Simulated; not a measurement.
**MoS2: maximally localised Wannier functions**

Where do the localised orbitals of MoS2 sit, how far are they spread, and how do the settings change that? The runs, in order: PBE, anion s p, 6×6×6; PBE, anion s p, 4×4×4; PBE, anion s p, 8×8×8; PBE, anion p, 6×6×6; PBE, metal d and anion p, 6×6×6; PBE, metal d and anion p, disentangled, 6×6×6; PBE, metal d, 6×6×6; r2SCAN, anion s p, 6×6×6; r2SCAN, metal d, 6×6×6; HSE06, anion s p, 6×6×6 (level, trial orbitals, Wannier mesh).

Program: an electronic-structure code. Level of theory: plane waves, PAW. These are calculated values, not measurements.

2 further runs of the same task are left out: 2 that didn't finish. Runs told in other sessions of the task aren't counted.

## Step 1: Starting point

It takes space group R3m (No. 160, trigonal). The conventional cell has a = 3.175 Å, b = 3.175 Å, c = 18.582 Å, α = 90.00°, β = 90.00°, γ = 120.00°. Mo (site symmetry 3m) has 6 S at 2.40 Å in its first shell of neighbours. Around S (site symmetry 3m) lie 3 Mo at 2.40 Å.

Structure file:

```xyz
3
Lattice="1.5876 0.9166 6.1939 -1.5876 0.9166 6.1939 0.0000 -1.8332 6.1939" Properties=species:S:1:pos:R:3 pbc="T T T"
Mo    0.0000    0.0000    0.0018
S     0.0000    0.0000    4.6416
S     0.0000    0.0000    7.7507
```

The cell was relaxed beforehand with r2SCAN+rVV10; those runs aren't shown. No spin polarisation is used; should the compound be magnetic, its bands and low-energy spectrum would differ.

## Step 2: PBE, anion s p, 6×6×6

File input.yaml:

```yaml
crystal:
  lattice:
    - [1.5875903418, 0.9165957112, 6.1939280997]
    - [-1.5875903418, 0.9165957112, 6.1939280997]
    - [0.0, -1.8331914224, 6.1939280997]
  atoms:
    - { symbol: Mo, position: [9.65174e-05, 9.65174e-05, 9.65174e-05] }
    - { symbol: S, position: [0.249790678, 0.249790678, 0.249790678] }
    - { symbol: S, position: [0.4171128046, 0.4171128046, 0.4171128046] }
kpoints:
  mp_grid: { grid: [8, 8, 8] }
  band_path:
    path:
      - [[0.0, 0.0, 0.0], [-0.5, -0.5, -0.5], [-0.5, -0.1812659676847, -0.8187340323153]]
      - [[-0.1812659676847, 0.1812659676847, -0.5], [3.902477779119e-16, -3.382617961661e-17, -0.5], [0.0, 0.0, 0.0], [4.802124408498e-16, 0.3406329838423, -0.3406329838423]]
      - [[-0.3406329838423, -3.568342832174e-17, -0.6593670161577], [-0.5, -3.284404867582e-17, -0.5], [0.0, 0.0, 0.0]]
    npoints: 10
hamiltonian:
  xc: pbe
scf:
  occupations: { method: fixed }
  n_extra_bands: 6
output:
  forces: false
  stress: false
  eigenvalues: true
  wannier:
    kmesh: [6, 6, 6]
    projections: [{ species: S, l: s, shell: 3 }, { species: S, l: p, shell: 3 }]
    minimise: true
    write_hr: true
    conv_tol: 1.0e-08
    max_iter: 3000
  write_density: true
  write_potential: true
  elf: true
  volumetric_format: npy
```

Started as:

```bash
$ dft run input.yaml --threads 4 --pin off --max-ram 3686MiB --backend cpu --events-out ev --progress --plain --runs-dir out
```

The log of the run:

```text
Warning: RAYON_NUM_THREADS=4 ignored (pool sized by the plan → 4); use --threads N
basis.fft_grid_basis auto: the FFT boxes are laid along the combinations [[1, -1, 0], [0, 1, 0], [0, -1, 1]] of the cell's own vectors, 3.175, 6.460 and 3.175 Å long. The dense box has 24×45×24 points. Along the cell's own vectors, as sized, it would have 45×45×45, 3.52 times as many. Of the 6 symmetry operations that the crystal satisfies within crystal.symmetry.tolerance (time reversal apart; of a slab, those that keep its plane) the dense box along the cell's own vectors carries 6, and the one as laid loses 4 of those. basis.fft_grid_basis: typed keeps the cell's own vectors: state it where this run's energies or levels are differenced outside the engine with another run's, or held beside a run that keeps those vectors. Those combinations have planes normal to reciprocal vector 3, as the cell's own vectors have. Each planar average written beside output.write_density, output.write_potential has a row for each plane of the box: 24. The volumetric files lie along those combinations, not along the cell's own vectors: a cube or XSF file states them, and fields.json those of NumPy files.
scf.n_extra_bands = 6 over 13 filled bands (N_el = 26.0): the run solves 19 bands
Engine: dft, x86_64-unknown-linux-gnu
Pseudopotentials: kind: paw
Pseudopotential: Mo, paw, valence charge 14, recommended cutoff 420 eV (normal), Mo.paw
Pseudopotential: S, paw, valence charge 6, recommended cutoff 420 eV (normal), S.paw
Functional definition: PBE
  parameter kappa = 0.804
  parameter beta = 0.06672455060314922
  exchange = pbe_x(kappa = kappa, mu = beta*pi^2/3)
  correlation = pbe_c(beta = beta)
Crystal: 3 atoms, lattice volume = 54.080 Å³
Basis set: ecut = 420 eV, 1035 PW (Γ), FFT grids on a1−a2, a2, −a2+a3
Bands: 19, of which v1, the nominal top of the filled ones, is band 13 counted from 1 (12 counted from 0)
Symmetry: 6 space group operations
Space group: R3m (ITA 160), of the structure as read, at distance tolerance 3.8e-5 Å
k-points: 65 of 512 (time reversal used)
Non-local potential: Mo, projectors of the file, l = 0: 3, l = 1: 2, l = 2: 2, l = 3: 1
Non-local potential: S, projectors of the file, l = 0: 2, l = 1: 2, l = 2: 2
PAW form: soft (Blöchl's): semilocal exchange-correlation on the pseudo side does not see the compensation charge
PAW one-centre angular grid: Mo, 590 points (default); XC on 64 Gauss nodes
PAW one-centre angular grid: S, 110 points (default); XC on 64 Gauss nodes
Initial density: superposition of atomic densities (neutral atoms: chi_scale 0, normalization atom), corrected by the library's trained network
Initial wavefunctions: pseudopotential atomic-orbital guess
Functional: x = pbe(κ = 0.804, μ = 0.2195149727645171), c = pbe(β = 0.06672455060314922)
SCF iter   1: F=—  HF=-6762.769957 eV  |F-HF|=—  |Δ(HF+E_count)|=         —  Δρ=5.40e-3  dr2=3.74e-3  ethr=1.77e-3  ⟨swp⟩=4.9  Hψ=5566  notcnv=0  defer=253
preconditioner: auto → none  [insulator: Δε(μ)=1.046 eV  Ē_g=9.790 eV  n_scr=16 (ndim 8)  ℏωp=21.4 eV  f_vac=0.018  ε∞_Penn≈5.8]
SCF iter   2: F=—  HF=-6762.774593 eV  |F-HF|=—  |Δ(HF+E_count)|=   4.64e-3  Δρ=2.87e-3  dr2=1.61e-3  ethr=1.44e-5  ⟨swp⟩=2.0  Hψ=2439  notcnv=0  defer=260
SCF iter   3: F=—  HF=-6762.777339 eV  |F-HF|=—  |Δ(HF+E_count)|=   2.75e-3  Δρ=2.28e-3  dr2=7.73e-3  ethr=6.18e-6  ⟨swp⟩=2.7  Hψ=2091  notcnv=0  defer=260  recentre
SCF iter   4: F=—  HF=-6762.776571 eV  |F-HF|=—  |Δ(HF+E_count)|=   7.69e-4  Δρ=3.66e-4  dr2=1.07e-4  ethr=6.18e-6  ⟨swp⟩=2.0  Hψ=1697  notcnv=0  defer=260
SCF iter   5: F=—  HF=-6762.776571 eV  |F-HF|=—  |Δ(HF+E_count)|=   5.04e-7  Δρ=1.24e-4  dr2=2.14e-5  ethr=4.11e-7  ⟨swp⟩=2.1  Hψ=1554  notcnv=0  defer=145
SCF iter   6: F=—  HF=-6762.776568 eV  |F-HF|=—  |Δ(HF+E_count)|=   3.62e-6  Δρ=5.41e-5  dr2=1.02e-6  ethr=8.21e-8  ⟨swp⟩=2.2  Hψ=1353  notcnv=0  defer=126
SCF iter   7: F=-6762.776569 eV  HF=-6762.776568 eV  |F-HF|=1.26e-7  |Δ(HF+E_count)|=   9.21e-7  Δρ=1.49e-5  dr2=7.17e-8  ethr=3.85e-10  ⟨swp⟩=7.5  Hψ=5889  notcnv=0
SCF 1 converged in 7 iterations: F = -6762.776569 eV  dr2 = 7.17e-8
NSCF: frozen V_eff on 73 k-points
NSCF: frozen V_eff on 34 k-points
the Wannier pass solved 34 of the 216 points of its mesh, and has the states at the others by symmetry: states obtained by the crystal's operations at points that were solved too leave a residual of 1.91e-13 eV (read by the count's bands and the next), within 5.56e-6 eV
NSCF: frozen V_eff on 34 k-points
the Wannier pass solved 34 of the 216 points of its mesh, and has the states at the others by symmetry: states obtained by the crystal's operations at points that were solved too leave a residual of 3.79e-13 eV (read by the count's bands and the next), within 5.56e-6 eV
SCF converged after 7 iterations
Free energy (F): -6762.776569 eV
Harris-Foulkes:  -6762.776568 eV  (|F-HF|=1.26e-7)
Internal energy: -6762.776569 eV  (E = F + TS)
E sigma→0 (E₀):  -6762.776569 eV
Fermi energy:    10.781139 eV
--- Per-component energies (eV) ---
  E_band       = -160.224685
  E_kinetic    = 656.277111
  E_local      = -1998.910913  (includes V_loc(G=0)·N_el)
  E_nonlocal   = 199.211726
  E_hartree    = 770.874682
  E_xc         = -378.629720
  E_vxc        = -405.177319  (∫ρ·V_xc dr)
  E_paw        = -4401.551722  (= ΣΔE_a)
  E_vpaw       = -153.367612  (= ΣTr[D̂ρ^β])
  E_aug_tail   = 0.000042  (compensation charges beyond the density's cutoff)
  E_ewald      = -1610.047774
  E_smearing   = -0.000000  (= −TS)
  E_closure    = 0.000000  (closes the sum)
  Σ components = -6762.776569   (vs F -6762.776569, Δ=0.00e0)
--- Band table (eV; the first three rows and the last of 65) ---
  k-point 0: bands = ["-50.7694", "-24.9160", "-24.7006", "-24.7006", "-4.1975", "-2.5461", "3.9236", "7.4318", "7.4318", "8.5323", "8.5323", "9.5338", "9.6534", "12.8063", "12.8063", "13.1830", "13.1830", "16.2385", "18.8395"]
  k-point 1: bands = ["-50.7637", "-24.9047", "-24.7581", "-24.7136", "-3.9631", "-2.4718", "4.1924", "6.9582", "7.6736", "7.8060", "8.1850", "9.5445", "9.7846", "12.5277", "12.7568", "12.9432", "13.1783", "17.2298", "19.2749"]
  k-point 2: bands = ["-50.7500", "-24.8947", "-24.8773", "-24.7450", "-3.3413", "-2.2754", "4.6818", "6.1577", "6.7022", "7.5318", "8.2855", "9.1453", "9.2997", "12.0178", "12.5381", "13.3463", "13.7827", "18.0898", "18.9827"]
  k-point 64: bands = ["-50.7694", "-24.9161", "-24.7006", "-24.7006", "-3.9584", "-2.9452", "4.8823", "7.3521", "7.4176", "7.4176", "8.5596", "8.5596", "10.7811", "12.8953", "12.8953", "13.0584", "13.0584", "16.3563", "19.2973"]
Wannier search: line search 1 of at most 3000: gauge-dependent spread (as the search counts it) 3.8759157 Å², largest recent change 5.2e-1 Å² and fall left 1.6e-2 Å² against conv_tol 1.0e-8 Å², 0 stops escaped
```

Run time: 2 s. Hardware: 4 threads of AMD EPYC 9R45 (Zen 5), shared host; peak memory 0.47 GiB.

wannier.win, as written (k points left out):

```
! dft wannier90 interface
! projections by site (counted from 0) and shell: 1 3S, 2 3S, 1 3P, 2 3P
! states of the run's bands (counted from 1): 5-6, combinations of 7-17
! their least projectability: 0.7753
num_bands = 8
num_wann  = 8
num_iter  = 2000
conv_tol = 1e-8
conv_window = 5
guiding_centres = true
write_hr = true

begin unit_cell_cart
Ang
  1.5875903417990644  0.9165957112005401  6.1939280997
  -1.5875903417990644  0.9165957112005401  6.1939280997
  0.0  -1.8331914224010801  6.1939280997
end unit_cell_cart

begin atoms_frac
Mo  9.65174e-5  9.65174e-5  9.65174e-5
S  0.249790678  0.249790678  0.249790678
S  0.4171128046  0.4171128046  0.4171128046
end atoms_frac

mp_grid = 6 6 6
```

wannier.win names the bands that the functions span: 5-6, combinations of 7-17 (counted from 1; 13 are filled). Combinations are drawn from entangled bands, so such a model needn't follow any one band.

The head of wannier.spreads.toml:

```toml
omega_i_ang2 = 11.245626297125511
omega_d_ang2 = 0.024471517637075807
omega_od_ang2 = 2.047624371396142
omega_total_ang2 = 13.31772218615873
least_projectability = 0.7753284706374477
b_vectors_match_mmn = true
n_iter = 40
converged = true
rejected_fitted_steps = 3
```

The functions (centres in Å, on-site energies from the top of the filled bands):

```
n       x       y      z  spread (Å²)  on-site (eV)  nearest atoms  distance (Å)
1   0.000   0.000  4.256        1.645        -6.262             S2          0.39
2   0.000   0.000  8.143        1.646        -6.215             S3          0.39
3  -0.421   0.243  5.018        1.674        -6.029             S2          0.61
4   0.421   0.243  5.018        1.674        -6.029             S2          0.61
5   0.000  -0.486  5.018        1.674        -6.029             S2          0.61
6   0.425   0.245  7.377        1.668        -6.045             S3          0.62
7  -0.425   0.245  7.377        1.668        -6.045             S3          0.62
8   0.000  -0.491  7.377        1.668        -6.045             S3          0.62
```

The largest hoppings ⟨m, 0|H|n, R⟩, one of each Hermitian pair (signs follow the phases of the functions):

```
m  n       R  distance (Å)  t (eV)
6  8   0 0 0          0.85  -2.356
6  7   0 0 0          0.85  -2.356
7  8   0 0 0          0.85  -2.356
1  5   0 0 0          0.90   2.354
1  4   0 0 0          0.90  -2.354
1  3   0 0 0          0.90  -2.354
2  6   0 0 0          0.91   2.343
2  8   0 0 0          0.91   2.343
2  7   0 0 0          0.91   2.343
3  5   0 0 0          0.84   2.342
4  5   0 0 0          0.84   2.342
3  4   0 0 0          0.84  -2.342
1  2   0 0 0          3.89  -0.518
6  7  1 -1 0          2.33  -0.489
```

Interpolated bands at the corners of the path, eV from the top of the filled bands:

```
point      e1      e2     e3     e4     e5     e6     e7     e8
    Γ  -14.98  -13.33  -6.83  -1.25  -0.54  -0.54   0.16   0.16
    T  -14.74  -13.73  -5.69  -3.43  -0.38  -0.38   0.01   0.01
  H_2  -12.70  -12.63  -6.05  -5.39  -4.77  -4.28  -3.70  -2.69
  H_0  -12.70  -12.63  -6.05  -5.39  -4.77  -4.28  -3.70  -2.69
    L  -13.01  -12.73  -6.58  -5.45  -4.72  -3.14  -2.28  -1.61
    Γ  -14.98  -13.33  -6.83  -1.25  -0.54  -0.54   0.16   0.16
  S_0  -12.70  -12.63  -6.04  -5.36  -4.82  -4.28  -3.63  -2.74
  S_2  -12.70  -12.63  -6.04  -5.36  -4.82  -4.28  -3.63  -2.74
    F  -12.92  -12.83  -6.45  -5.62  -4.21  -2.90  -2.83  -1.79
    Γ  -14.98  -13.33  -6.83  -1.25  -0.54  -0.54   0.16   0.16
```

Along the path each interpolated band stays within 0.01, 0.01, 0.39, 0.58, 0.62, 0.80, 1.29, 1.29 eV of the nearest computed level, from the lowest band up.

Misses of an eV or more mean that the model does not follow those bands.

Axes a, b and c in the maps are those of this run's conventional cell (a, b, c = 3.175, 3.175, 18.582 Å).

Density in a lattice plane of the grid's cell (edges 3.18 and 18.58 Å, at 0.000 of the third edge), which holds Mo and S.

Ten even steps from ' ' (0.02 e/Å³) to '@' (6.29 e/Å³):
```
..          
            
            
            
      ..    
            
      ..    
      ..    
            
            
....      ..
  ..      ..
      ..    
..          
  ..      ..
..          
            
            
..          
@@##      ##
```
Columns run along the first of these edges and rows up along the second, over one cell in 6 and 20 even steps from the bottom left corner. Atoms in the plane (fractional): Mo at (0.00, 0.00), S at (0.00, 0.25), S at (0.00, 0.42).

ELF in the same plane.

Ten even steps from ' ' (0.01) to '@' (0.95):
```
==::++##++::
..::##%%##::
    ......  
    ==**==  
  ::##%%##::
::::::--::::
--::..::..::
  ::##%%##::
  ..**%%**..
--..      ..
@@@@**  **@@
..##**..**##
----..--..--
****::..::**
  **##..##**
@@@@==  ==@@
    ..--..  
..::##%%##::
==::++##++::
::##::::::##
```
Columns run along the first of these edges and rows up along the second, over one cell in 6 and 20 even steps from the bottom left corner. Atoms in the plane (fractional): Mo at (0.00, 0.00), S at (0.00, 0.25), S at (0.00, 0.42).

Both are smooth fields of the valence electrons: close to the nuclei they are not physical.

Maxima of ELF outside the ion cores: 0.96 beside S, off the lines to its neighbours, 0.9 Å from S; 0.87 on the S–Mo line, 0.8 Å from S; 0.86 in the shell around S, 0.8 Å from S.

## Step 3: PBE, anion s p, 4×4×4

Changes to input.yaml since step 2:

```diff
@@ -27,3 +27,3 @@
   wannier:
-    kmesh: [6, 6, 6]
+    kmesh: [4, 4, 4]
     projections: [{ species: S, l: s, shell: 3 }, { species: S, l: p, shell: 3 }]
@@ -33,5 +33 @@
     max_iter: 3000
-  write_density: true
-  write_potential: true
-  elf: true
-  volumetric_format: npy
```

Started as:

```bash
$ dft run input.yaml --threads 4 --pin off --max-ram 3686MiB --backend cpu --events-out ev --progress --plain --runs-dir out
```

The log of the run, cut to the lines that bear on the results:

```text
Warning: RAYON_NUM_THREADS=4 ignored (pool sized by the plan → 4); use --threads N
[...]
scf.n_extra_bands = 6 over 13 filled bands (N_el = 26.0): the run solves 19 bands
[...]
[... 4 set-up lines as earlier in the session ...]
[...]
Crystal: 3 atoms, lattice volume = 54.080 Å³
[...]
E sigma→0 (E₀):  -6762.776569 eV
Fermi energy:    10.781138 eV
[...]
--- Band table (eV; the first three rows and the last of 65) ---
  k-point 0: bands = ["-50.7694", "-24.9160", "-24.7006", "-24.7006", "-4.1975", "-2.5461", "3.9236", "7.4317", "7.4317", "8.5323", "8.5323", "9.5338", "9.6534", "12.8063", "12.8063", "13.1830", "13.1830", "16.2385", "18.8395"]
[...]
Wannier search: line search 1 of at most 3000: gauge-dependent spread (as the search counts it) 3.6288787 Å², largest recent change 4.5e-1 Å² and fall left 4.0e-2 Å² against conv_tol 1.0e-8 Å², 0 stops escaped
```

It took 1.4 s on 4 threads of AMD EPYC 9R45 (Zen 5), shared host; peak memory 0.45 GiB.

wannier.win names the bands that the functions span: 5-6, combinations of 7-17 (counted from 1; 13 are filled). Combinations are drawn from entangled bands, so such a model needn't follow any one band.

The head of wannier.spreads.toml:

```toml
omega_i_ang2 = 9.82584771816542
omega_d_ang2 = 0.016348038177744006
omega_od_ang2 = 2.000903818707066
omega_total_ang2 = 11.84309957505023
least_projectability = 0.8111402075958749
b_vectors_match_mmn = true
n_iter = 47
converged = true
rejected_fitted_steps = 2
```

The functions (centres in Å, on-site energies from the top of the filled bands):

```
n       x       y      z  spread (Å²)  on-site (eV)  nearest atoms  distance (Å)
1   0.000   0.000  4.262        1.494        -6.441             S2          0.38
2   0.000   0.000  8.160        1.482        -6.279             S3          0.41
3   0.420   0.242  5.020        1.484        -5.958             S2          0.61
4  -0.420   0.242  5.020        1.484        -5.958             S2          0.61
5   0.000  -0.484  5.020        1.484        -5.958             S2          0.61
6  -0.426   0.246  7.384        1.472        -5.991             S3          0.61
7   0.426   0.246  7.384        1.472        -5.991             S3          0.61
8   0.000  -0.491  7.384        1.472        -5.991             S3          0.61
```

Along the path each interpolated band stays within 0.04, 0.01, 0.37, 0.72, 0.72, 0.81, 1.29, 1.29 eV of the nearest computed level, from the lowest band up.

Misses of an eV or more mean that the model does not follow those bands.

## Step 4: PBE, anion s p, 8×8×8

Changes to input.yaml since step 3:

```diff
@@ -27,3 +27,3 @@
   wannier:
-    kmesh: [4, 4, 4]
+    kmesh: [8, 8, 8]
     projections: [{ species: S, l: s, shell: 3 }, { species: S, l: p, shell: 3 }]
```

Started as:

```bash
$ dft run input.yaml --threads 4 --pin off --max-ram 3686MiB --backend cpu --events-out ev --progress --plain --runs-dir out
```

The log of the run, cut to the lines that bear on the results:

```text
Warning: RAYON_NUM_THREADS=4 ignored (pool sized by the plan → 4); use --threads N
[...]
scf.n_extra_bands = 6 over 13 filled bands (N_el = 26.0): the run solves 19 bands
[...]
[... 4 set-up lines as earlier in the session ...]
[...]
Crystal: 3 atoms, lattice volume = 54.080 Å³
[...]
E sigma→0 (E₀):  -6762.776569 eV
Fermi energy:    10.781138 eV
[...]
--- Band table (eV; the first three rows and the last of 65) ---
  k-point 0: bands = ["-50.7694", "-24.9160", "-24.7006", "-24.7006", "-4.1975", "-2.5461", "3.9236", "7.4317", "7.4317", "8.5323", "8.5323", "9.5338", "9.6534", "12.8063", "12.8063", "13.1830", "13.1830", "16.2385", "18.8395"]
[...]
Wannier search: line search 1 of at most 3000: gauge-dependent spread (as the search counts it) 3.9398900 Å², largest recent change 5.6e-1 Å² and fall left 9.0e-3 Å² against conv_tol 1.0e-8 Å², 0 stops escaped
```

It took 2.6 s on 4 threads of AMD EPYC 9R45 (Zen 5), shared host; peak memory 0.66 GiB.

wannier.win names the bands that the functions span: 5-6, combinations of 7-17 (counted from 1; 13 are filled). Combinations are drawn from entangled bands, so such a model needn't follow any one band.

The head of wannier.spreads.toml:

```toml
omega_i_ang2 = 11.98859808483951
omega_d_ang2 = 0.022635007601495723
omega_od_ang2 = 2.041798294471375
omega_total_ang2 = 14.05303138691238
least_projectability = 0.7725885266980156
b_vectors_match_mmn = true
n_iter = 38
converged = true
rejected_fitted_steps = 2
```

The functions (centres in Å, on-site energies from the top of the filled bands):

```
n       x       y      z  spread (Å²)  on-site (eV)  nearest atoms  distance (Å)
1   0.000   0.000  4.262        1.678        -6.240             S2          0.38
2   0.000   0.000  8.145        1.708        -6.169             S3          0.39
3  -0.419   0.242  5.022        1.776        -6.048             S2          0.62
4   0.419   0.242  5.022        1.776        -6.048             S2          0.62
5   0.000  -0.484  5.022        1.776        -6.048             S2          0.62
6   0.424   0.245  7.377        1.780        -6.065             S3          0.62
7  -0.424   0.245  7.377        1.780        -6.065             S3          0.62
8   0.000  -0.489  7.377        1.780        -6.065             S3          0.62
```

Along the path each interpolated band stays within 0.01, 0.01, 0.41, 0.52, 0.75, 0.80, 1.29, 1.29 eV of the nearest computed level, from the lowest band up.

Misses of an eV or more mean that the model does not follow those bands.

(Part 1 of 4 ends here.)
